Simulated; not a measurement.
## Molecular dynamics of SiH4W12C12

The input (input.yaml):

```yaml
crystal:
  lattice:
    - [5.789, 0.0, 0.0]
    - [0.0, 5.6586, 0.0]
    - [0.0, 0.0, 21.684561]
  atoms:
    - { symbol: W, position: [0.0, 0.0, 0.0461158] }
    - { symbol: C, position: [0.0, 0.25, 0.1231817] }
    - { symbol: W, position: [0.25, 0.0, 0.1617146] }
    - { symbol: C, position: [0.25, 0.25, 0.2387805] }
    - { symbol: W, position: [0.0, 0.0, 0.2773135] }
    - { symbol: C, position: [0.0, 0.25, 0.3543794] }
    - { symbol: W, position: [0.0, 0.5, 0.0461158] }
    - { symbol: C, position: [0.0, 0.75, 0.1231817] }
    - { symbol: W, position: [0.25, 0.5, 0.1617146] }
    - { symbol: C, position: [0.25, 0.75, 0.2387805] }
    - { symbol: W, position: [0.0, 0.5, 0.2773135] }
    - { symbol: C, position: [0.0, 0.75, 0.3543794] }
    - { symbol: W, position: [0.5, 0.0, 0.0461158] }
    - { symbol: C, position: [0.5, 0.25, 0.1231817] }
    - { symbol: W, position: [0.75, 0.0, 0.1617146] }
    - { symbol: C, position: [0.75, 0.25, 0.2387805] }
    - { symbol: W, position: [0.5, 0.0, 0.2773135] }
    - { symbol: C, position: [0.5, 0.25, 0.3543794] }
    - { symbol: W, position: [0.5, 0.5, 0.0461158] }
    - { symbol: C, position: [0.5, 0.75, 0.1231817] }
    - { symbol: W, position: [0.75, 0.5, 0.1617146] }
    - { symbol: C, position: [0.75, 0.75, 0.2387805] }
    - { symbol: W, position: [0.5, 0.5, 0.2773135] }
    - { symbol: C, position: [0.5, 0.75, 0.3543794] }
    - { symbol: Si, position: [0.8375894, 0.4085703, 0.5661361] }
    - { symbol: H, position: [0.9944739, 0.2212968, 0.5434084] }
    - { symbol: H, position: [0.9176322, 0.640992, 0.5434084] }
    - { symbol: H, position: [0.6008285, 0.3632235, 0.5434084] }
    - { symbol: H, position: [0.8375894, 0.4085703, 0.6343874] }
basis:
  ecutwfc: 420.0
kpoints:
  mp_grid: { grid: [2, 2, 1] }
hamiltonian:
  xc: pbesol
  pseudopotentials: { kind: paw, paw: { folder: soft_1 } }
scf:
  occupations: { method: fermi_dirac, width: 0.002 }
  lower_state_search: "off"
  max_iter: 95
md:
  timestep: 0.75
  n_steps: 80
  ensemble: nve
  initial_velocities: zero
  seed: 381000
  initial_site_velocities:
    - { site: 24, velocity: [0.019297, 0.0, -0.022997] }
    - { site: 25, velocity: [0.019297, 0.0, -0.022997] }
    - { site: 26, velocity: [0.019297, 0.0, -0.022997] }
    - { site: 27, velocity: [0.019297, 0.0, -0.022997] }
    - { site: 28, velocity: [0.019297, 0.0, -0.022997] }
  constraints: [{ sites: [0, 6, 12, 18] }]
```

Launched with:

```bash
$ dft run input.yaml --threads 2 --pin off --max-ram 5120MiB --backend cpu --events-out ev --progress --plain --runs-dir out
```

It starts from an unrelaxed structure (largest force component 2.83 eV/Å).

Output, in part (step lines):

```
md step     0: t =     0.00 fs  T =   464.2 K  F+E_penalty+E_count = -126706.89036563 eV  E_kin = 1.499969 eV  conserved = -126705.39039652 eV  (72 SCF iters)
md step     1: t =     0.75 fs  T =   466.9 K  F+E_penalty+E_count = -126706.89922939 eV  E_kin = 1.508804 eV  conserved = -126705.39042494 eV  (38 SCF iters)
md step     2: t =     1.50 fs  T =   474.8 K  F+E_penalty+E_count = -126706.92483621 eV  E_kin = 1.534336 eV  conserved = -126705.39050003 eV  (48 SCF iters)
md step     3: t =     2.25 fs  T =   487.5 K  F+E_penalty+E_count = -126706.96601090 eV  E_kin = 1.575414 eV  conserved = -126705.39059732 eV  (43 SCF iters)
md step     4: t =     3.00 fs  T =   504.6 K  F+E_penalty+E_count = -126707.02121827 eV  E_kin = 1.630533 eV  conserved = -126705.39068571 eV  (52 SCF iters)
md step     5: t =     3.75 fs  T =   525.5 K  F+E_penalty+E_count = -126707.08903892 eV  E_kin = 1.698298 eV  conserved = -126705.39074087 eV  (33 SCF iters)
md step     6: t =     4.50 fs  T =   550.1 K  F+E_penalty+E_count = -126707.16852392 eV  E_kin = 1.777759 eV  conserved = -126705.39076464 eV  (40 SCF iters)
md step     7: t =     5.25 fs  T =   578.9 K  F+E_penalty+E_count = -126707.26022268 eV  E_kin = 1.870651 eV  conserved = -126705.38957135 eV  (137 SCF iters)
md step     8: t =     6.00 fs  T =   613.7 K  F+E_penalty+E_count = -126707.37255985 eV  E_kin = 1.983282 eV  conserved = -126705.38927816 eV  (53 SCF iters)
md step     9: t =     6.75 fs  T =   655.2 K  F+E_penalty+E_count = -126707.50764345 eV  E_kin = 2.117439 eV  conserved = -126705.39020450 eV  (134 SCF iters)
md step    10: t =     7.50 fs  T =   702.1 K  F+E_penalty+E_count = -126707.65894703 eV  E_kin = 2.268682 eV  conserved = -126705.39026499 eV  (58 SCF iters)
md step    11: t =     8.25 fs  T =   753.2 K  F+E_penalty+E_count = -126707.82477373 eV  E_kin = 2.433916 eV  conserved = -126705.39085778 eV  (44 SCF iters)
md step    12: t =     9.00 fs  T =   807.1 K  F+E_penalty+E_count = -126707.99926580 eV  E_kin = 2.608098 eV  conserved = -126705.39116799 eV  (44 SCF iters)
md step    13: t =     9.75 fs  T =   861.9 K  F+E_penalty+E_count = -126708.17664269 eV  E_kin = 2.785127 eV  conserved = -126705.39151584 eV  (37 SCF iters)
md step    14: t =    10.50 fs  T =   915.9 K  F+E_penalty+E_count = -126708.35158675 eV  E_kin = 2.959703 eV  conserved = -126705.39188357 eV  (22 SCF iters)
md step    15: t =    11.25 fs  T =   967.4 K  F+E_penalty+E_count = -126708.51850865 eV  E_kin = 3.126260 eV  conserved = -126705.39224890 eV  (31 SCF iters)
md step    16: t =    12.00 fs  T =  1014.8 K  F+E_penalty+E_count = -126708.67193095 eV  E_kin = 3.279344 eV  conserved = -126705.39258723 eV  (24 SCF iters)
md step    17: t =    12.75 fs  T =  1056.5 K  F+E_penalty+E_count = -126708.80685757 eV  E_kin = 3.413974 eV  conserved = -126705.39288338 eV  (30 SCF iters)
md step    18: t =    13.50 fs  T =  1094.0 K  F+E_penalty+E_count = -126708.92340911 eV  E_kin = 3.535343 eV  conserved = -126705.38806634 eV  (147 SCF iters)
md step    19: t =    14.25 fs  T =  1128.8 K  F+E_penalty+E_count = -126709.04104664 eV  E_kin = 3.647876 eV  conserved = -126705.39317055 eV  (39 SCF iters)
md step    20: t =    15.00 fs  T =  1156.8 K  F+E_penalty+E_count = -126709.13163790 eV  E_kin = 3.738180 eV  conserved = -126705.39345769 eV  (39 SCF iters)
md step    21: t =    15.75 fs  T =  1174.1 K  F+E_penalty+E_count = -126709.18796575 eV  E_kin = 3.794260 eV  conserved = -126705.39370526 eV  (50 SCF iters)
md step    22: t =    16.50 fs  T =  1179.9 K  F+E_penalty+E_count = -126709.20667786 eV  E_kin = 3.812786 eV  conserved = -126705.39389155 eV  (74 SCF iters)
md step    23: t =    17.25 fs  T =  1173.3 K  F+E_penalty+E_count = -126709.18539608 eV  E_kin = 3.791411 eV  conserved = -126705.39398478 eV  (45 SCF iters)
md step    24: t =    18.00 fs  T =  1154.0 K  F+E_penalty+E_count = -126709.12311690 eV  E_kin = 3.729104 eV  conserved = -126705.39401310 eV  (27 SCF iters)
md step    25: t =    18.75 fs  T =  1121.9 K  F+E_penalty+E_count = -126709.01947357 eV  E_kin = 3.625369 eV  conserved = -126705.39410469 eV  (59 SCF iters)
md step    26: t =    19.50 fs  T =  1077.3 K  F+E_penalty+E_count = -126708.87518585 eV  E_kin = 3.481340 eV  conserved = -126705.39384550 eV  (38 SCF iters)
md step    27: t =    20.25 fs  T =  1021.7 K  F+E_penalty+E_count = -126708.69504726 eV  E_kin = 3.301635 eV  conserved = -126705.39341228 eV  (37 SCF iters)
md step    28: t =    21.00 fs  T =   957.4 K  F+E_penalty+E_count = -126708.48665765 eV  E_kin = 3.093832 eV  conserved = -126705.39282523 eV  (16 SCF iters)
md step    29: t =    21.75 fs  T =   887.5 K  F+E_penalty+E_count = -126708.26000020 eV  E_kin = 2.867882 eV  conserved = -126705.39211844 eV  (19 SCF iters)
md step    30: t =    22.50 fs  T =   815.6 K  F+E_penalty+E_count = -126708.02698809 eV  E_kin = 2.635757 eV  conserved = -126705.39123142 eV  (67 SCF iters)
md step    31: t =    23.25 fs  T =   745.9 K  F+E_penalty+E_count = -126707.80096358 eV  E_kin = 2.410479 eV  conserved = -126705.39048464 eV  (48 SCF iters)
md step    32: t =    24.00 fs  T =   682.1 K  F+E_penalty+E_count = -126707.59405078 eV  E_kin = 2.204221 eV  conserved = -126705.38982952 eV  (46 SCF iters)
md step    33: t =    24.75 fs  T =   627.4 K  F+E_penalty+E_count = -126707.41679425 eV  E_kin = 2.027518 eV  conserved = -126705.38927602 eV  (35 SCF iters)
md step    34: t =    25.50 fs  T =   584.6 K  F+E_penalty+E_count = -126707.27808096 eV  E_kin = 1.889240 eV  conserved = -126705.38884086 eV  (34 SCF iters)
md step    35: t =    26.25 fs  T =   555.9 K  F+E_penalty+E_count = -126707.18488715 eV  E_kin = 1.796352 eV  conserved = -126705.38853551 eV  (31 SCF iters)
md step    36: t =    27.00 fs  T =   542.7 K  F+E_penalty+E_count = -126707.14212187 eV  E_kin = 1.753767 eV  conserved = -126705.38835447 eV  (34 SCF iters)
md step    37: t =    27.75 fs  T =   546.0 K  F+E_penalty+E_count = -126707.15269667 eV  E_kin = 1.764411 eV  conserved = -126705.38828612 eV  (69 SCF iters)
md step    38: t =    28.50 fs  T =   566.0 K  F+E_penalty+E_count = -126707.21742621 eV  E_kin = 1.828994 eV  conserved = -126705.38843210 eV  (45 SCF iters)
md step    39: t =    29.25 fs  T =   601.8 K  F+E_penalty+E_count = -126707.33376686 eV  E_kin = 1.944710 eV  conserved = -126705.38905733 eV  (52 SCF iters)
md step    40: t =    30.00 fs  T =   651.1 K  F+E_penalty+E_count = -126707.49378180 eV  E_kin = 2.104093 eV  conserved = -126705.38968837 eV  (57 SCF iters)
md step    41: t =    30.75 fs  T =   710.7 K  F+E_penalty+E_count = -126707.68702165 eV  E_kin = 2.296576 eV  conserved = -126705.39044595 eV  (44 SCF iters)
md step    42: t =    31.50 fs  T =   776.8 K  F+E_penalty+E_count = -126707.90137111 eV  E_kin = 2.510095 eV  conserved = -126705.39127630 eV  (20 SCF iters)
md step    43: t =    32.25 fs  T =   845.2 K  F+E_penalty+E_count = -126708.12349154 eV  E_kin = 2.731387 eV  conserved = -126705.39210495 eV  (22 SCF iters)
md step    44: t =    33.00 fs  T =   912.0 K  F+E_penalty+E_count = -126708.33995446 eV  E_kin = 2.947100 eV  conserved = -126705.39285452 eV  (21 SCF iters)
md step    45: t =    33.75 fs  T =   973.2 K  F+E_penalty+E_count = -126708.53845499 eV  E_kin = 3.144997 eV  conserved = -126705.39345778 eV  (25 SCF iters)
md step    46: t =    34.50 fs  T =  1025.8 K  F+E_penalty+E_count = -126708.70888051 eV  E_kin = 3.315011 eV  conserved = -126705.39386943 eV  (28 SCF iters)
md step    47: t =    35.25 fs  T =  1067.6 K  F+E_penalty+E_count = -126708.84403214 eV  E_kin = 3.449959 eV  conserved = -126705.39407337 eV  (27 SCF iters)
md step    48: t =    36.00 fs  T =  1097.3 K  F+E_penalty+E_count = -126708.93989114 eV  E_kin = 3.545807 eV  conserved = -126705.39408408 eV  (21 SCF iters)
md step    49: t =    36.75 fs  T =  1114.5 K  F+E_penalty+E_count = -126708.99544365 eV  E_kin = 3.601506 eV  conserved = -126705.39393766 eV  (21 SCF iters)
md step    50: t =    37.50 fs  T =  1119.8 K  F+E_penalty+E_count = -126709.01217531 eV  E_kin = 3.618496 eV  conserved = -126705.39367903 eV  (59 SCF iters)
md step    51: t =    38.25 fs  T =  1114.0 K  F+E_penalty+E_count = -126708.99339645 eV  E_kin = 3.600044 eV  conserved = -126705.39335285 eV  (20 SCF iters)
md step    52: t =    39.00 fs  T =  1098.7 K  F+E_penalty+E_count = -126708.94355801 eV  E_kin = 3.550563 eV  conserved = -126705.39299494 eV  (19 SCF iters)
md step    53: t =    39.75 fs  T =  1075.4 K  F+E_penalty+E_count = -126708.86768192 eV  E_kin = 3.475051 eV  conserved = -126705.39263072 eV  (24 SCF iters)
md step    54: t =    40.50 fs  T =  1045.6 K  F+E_penalty+E_count = -126708.77097455 eV  E_kin = 3.378702 eV  conserved = -126705.39227246 eV  (20 SCF iters)
md step    55: t =    41.25 fs  T =  1010.9 K  F+E_penalty+E_count = -126708.65863403 eV  E_kin = 3.266712 eV  conserved = -126705.39192247 eV  (23 SCF iters)
md step    56: t =    42.00 fs  T =   973.0 K  F+E_penalty+E_count = -126708.53581022 eV  E_kin = 3.144231 eV  conserved = -126705.39157899 eV  (18 SCF iters)
md step    57: t =    42.75 fs  T =   933.4 K  F+E_penalty+E_count = -126708.40763588 eV  E_kin = 3.016396 eV  conserved = -126705.39123970 eV  (22 SCF iters)
md step    58: t =    43.50 fs  T =   896.7 K  F+E_penalty+E_count = -126708.28429976 eV  E_kin = 2.897731 eV  conserved = -126705.38656913 eV  (137 SCF iters)
md step    59: t =    44.25 fs  T =   866.0 K  F+E_penalty+E_count = -126708.18841861 eV  E_kin = 2.798458 eV  conserved = -126705.38996090 eV  (86 SCF iters)
md step    60: t =    45.00 fs  T =   839.7 K  F+E_penalty+E_count = -126708.10314540 eV  E_kin = 2.713550 eV  conserved = -126705.38959525 eV  (31 SCF iters)
md step    61: t =    45.75 fs  T =   817.2 K  F+E_penalty+E_count = -126708.03016256 eV  E_kin = 2.640632 eV  conserved = -126705.38953026 eV  (71 SCF iters)
md step    62: t =    46.50 fs  T =   798.6 K  F+E_penalty+E_count = -126707.97036479 eV  E_kin = 2.580758 eV  conserved = -126705.38960701 eV  (50 SCF iters)
md step    63: t =    47.25 fs  T =   783.8 K  F+E_penalty+E_count = -126707.92257523 eV  E_kin = 2.532830 eV  conserved = -126705.38974498 eV  (52 SCF iters)
md step    64: t =    48.00 fs  T =   772.0 K  F+E_penalty+E_count = -126707.88463670 eV  E_kin = 2.494740 eV  conserved = -126705.38989716 eV  (33 SCF iters)
md step    65: t =    48.75 fs  T =   762.5 K  F+E_penalty+E_count = -126707.85414723 eV  E_kin = 2.464116 eV  conserved = -126705.39003103 eV  (25 SCF iters)
md step    66: t =    49.50 fs  T =   754.7 K  F+E_penalty+E_count = -126707.82897631 eV  E_kin = 2.438856 eV  conserved = -126705.39012011 eV  (24 SCF iters)
md step    67: t =    50.25 fs  T =   748.1 K  F+E_penalty+E_count = -126707.80767466 eV  E_kin = 2.417525 eV  conserved = -126705.39015016 eV  (22 SCF iters)
md step    68: t =    51.00 fs  T =   742.6 K  F+E_penalty+E_count = -126707.78969124 eV  E_kin = 2.399568 eV  conserved = -126705.39012345 eV  (15 SCF iters)
md step    69: t =    51.75 fs  T =   738.1 K  F+E_penalty+E_count = -126707.77535238 eV  E_kin = 2.385298 eV  conserved = -126705.39005420 eV  (24 SCF iters)
md step    70: t =    52.50 fs  T =   735.2 K  F+E_penalty+E_count = -126707.76564327 eV  E_kin = 2.375679 eV  conserved = -126705.38996457 eV  (42 SCF iters)
md step    71: t =    53.25 fs  T =   734.0 K  F+E_penalty+E_count = -126707.76187774 eV  E_kin = 2.372002 eV  conserved = -126705.38987551 eV  (26 SCF iters)
md step    72: t =    54.00 fs  T =   735.1 K  F+E_penalty+E_count = -126707.76535052 eV  E_kin = 2.375543 eV  conserved = -126705.38980789 eV  (26 SCF iters)
md step    73: t =    54.75 fs  T =   738.7 K  F+E_penalty+E_count = -126707.77698379 eV  E_kin = 2.387169 eV  conserved = -126705.38981437 eV  (28 SCF iters)
md step    74: t =    55.50 fs  T =   744.8 K  F+E_penalty+E_count = -126707.79677868 eV  E_kin = 2.406929 eV  conserved = -126705.38984936 eV  (28 SCF iters)
md step    75: t =    56.25 fs  T =   753.3 K  F+E_penalty+E_count = -126707.82417485 eV  E_kin = 2.434269 eV  conserved = -126705.38990561 eV  (22 SCF iters)
md step    76: t =    57.00 fs  T =   763.7 K  F+E_penalty+E_count = -126707.85801213 eV  E_kin = 2.467763 eV  conserved = -126705.39024943 eV  (17 SCF iters)
md step    77: t =    57.75 fs  T =   775.2 K  F+E_penalty+E_count = -126707.89531493 eV  E_kin = 2.505003 eV  conserved = -126705.39031170 eV  (12 SCF iters)
md step    78: t =    58.50 fs  T =   787.4 K  F+E_penalty+E_count = -126707.93468319 eV  E_kin = 2.544340 eV  conserved = -126705.39034286 eV  (13 SCF iters)
md step    79: t =    59.25 fs  T =   800.0 K  F+E_penalty+E_count = -126707.97561661 eV  E_kin = 2.585269 eV  conserved = -126705.39034763 eV  (7 SCF iters)
md step    80: t =    60.00 fs  T =   813.1 K  F+E_penalty+E_count = -126708.01803385 eV  E_kin = 2.627691 eV  conserved = -126705.39034313 eV  (15 SCF iters)
```

All steps were run. The conserved energy stayed within 0.14 meV per atom of its start (net change 0.0019 meV per atom), so the integration is sound. A run of 0.06 ps of so small a system gives no equilibrium averages. The smearing is very narrow for this mesh. Limits of this set-up: coarse k mesh, slab without dipole correction, no dispersion correction for a molecule that may bind weakly, PAW files made for another functional.

Mean squared displacements from the first frame to the last: W 0.00 Å², C 0.01 Å², Si 3.30 Å², H 3.24 Å².

Last frame:

```xyz
29
Lattice="5.7890 0.0000 0.0000 0.0000 5.6586 0.0000 0.0000 0.0000 21.6846" Properties=species:S:1:pos:R:3
W 0.000 0.000 1.000
C 0.000 1.415 2.606
W 1.447 0.000 3.429
C 1.447 1.416 5.242
W 0.000 0.002 6.022
C -0.006 1.415 7.613
W 0.000 2.829 1.000
C 0.000 4.243 2.604
W 1.447 2.829 3.429
C 1.446 4.245 5.242
W 0.000 2.827 6.023
C -0.003 4.247 7.573
W 2.894 0.000 1.000
C 2.894 1.415 2.605
W 4.342 0.000 3.429
C 4.342 1.415 5.240
W 2.894 0.000 6.022
C 2.900 1.414 7.568
W 2.894 2.829 1.000
C 2.894 4.243 2.605
W 4.342 2.829 3.429
C 4.343 4.245 5.241
W 2.895 2.829 6.023
C 2.899 4.247 7.603
Si 6.006 2.311 10.877
H 6.924 1.238 10.417
H 6.466 3.638 10.394
H 4.621 2.048 10.412
H 6.012 2.323 12.364
```

Run time: 57 min on 2 threads of Arm Neoverse V1 (shared host), peak memory 2 GiB.
